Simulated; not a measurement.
Cr3As: single point with PBEsol

The system is Cr3As.

```
As Cr
1.0
     0.00000    2.88728    2.88728
     2.88728    0.00000    2.88728
     2.88728    2.88728    0.00000
As Cr
1 3
Cartesian
  0.0000 0.0000 0.0000
  2.8873 2.8873 2.8873
  4.3309 4.3309 4.3309
  1.4436 1.4436 1.4436
```

The cell comes from a database or a generator and needn't be the stable form of this composition.

```yaml
Program: an electronic-structure code
Task: single point
Functional: PBEsol
Potentials_or_basis: built-in PAW
Cutoff: "420 eV (not typed: the program's choice for these potentials)"
k_mesh: 8 × 8 × 8
Occupations: fermi-dirac, width 0.05 eV
Spin: collinear spin, ferromagnetic start
Starting_moments: "[0.0, 4.5, 4.5, 4.5] μB"
```

* Pressure: -3.9 GPa
* Band gap on the k mesh: none (metal or under the smearing width)
* Net moment: -0.57 μB per cell
* Absolute moment: 3.55 μB per cell
* Site moments: As +0.03; Cr +1.34, -0.94 μB

Levels at points of the mesh, in eV from the Fermi level:
Spin up:
| k point | band 24 | band 25 | band 26 | band 27 | band 28 | band 29 | band 30 | band 31 | band 32 | band 33 |
| --- | --- | --- | --- | --- | --- | --- | --- | --- | --- | --- |
| (0.00, 0.00, 0.00) | -2.05 | -2.05 | -2.05 | 0.23 | 0.85 | 0.85 | 1.34 | 1.34 | 1.34 | 2.02 |
| (0.00, 0.00, -0.50) | -2.20 | -1.35 | -1.35 | -0.33 | -0.11 | -0.11 | 0.38 | 0.38 | 1.19 | 1.19 |
| (0.00, -0.50, -0.50) | -2.01 | -2.01 | -1.52 | -1.38 | -0.45 | 0.16 | 0.16 | 0.96 | 1.34 | 1.64 |
Spin down:
```csv
k point,band 25,band 26,band 27,band 28,band 29,band 30,band 31,band 32,band 33,band 34
"(0.00, 0.00, 0.00)",-1.49,-1.49,0.34,0.45,0.45,0.45,1.31,1.31,1.70,1.70
"(0.00, 0.00, -0.50)",-1.83,-1.83,-0.96,-0.92,-0.92,1.03,1.03,1.41,1.52,1.52
"(0.00, -0.50, -0.50)",-1.95,-1.95,-0.62,-0.62,0.01,0.28,0.98,1.14,1.25,1.49
```

It took 7.5 s on 2 threads of Intel(R) Xeon(R) Platinum 8488C (Sapphire Rapids) (shared host), peak memory 0.51 GiB.

Caveat: the PAW data sets come from PBE, with cores solved anew for the run's functional, which leaves a small shift of forces and pressure; the starting moments weren't kept.
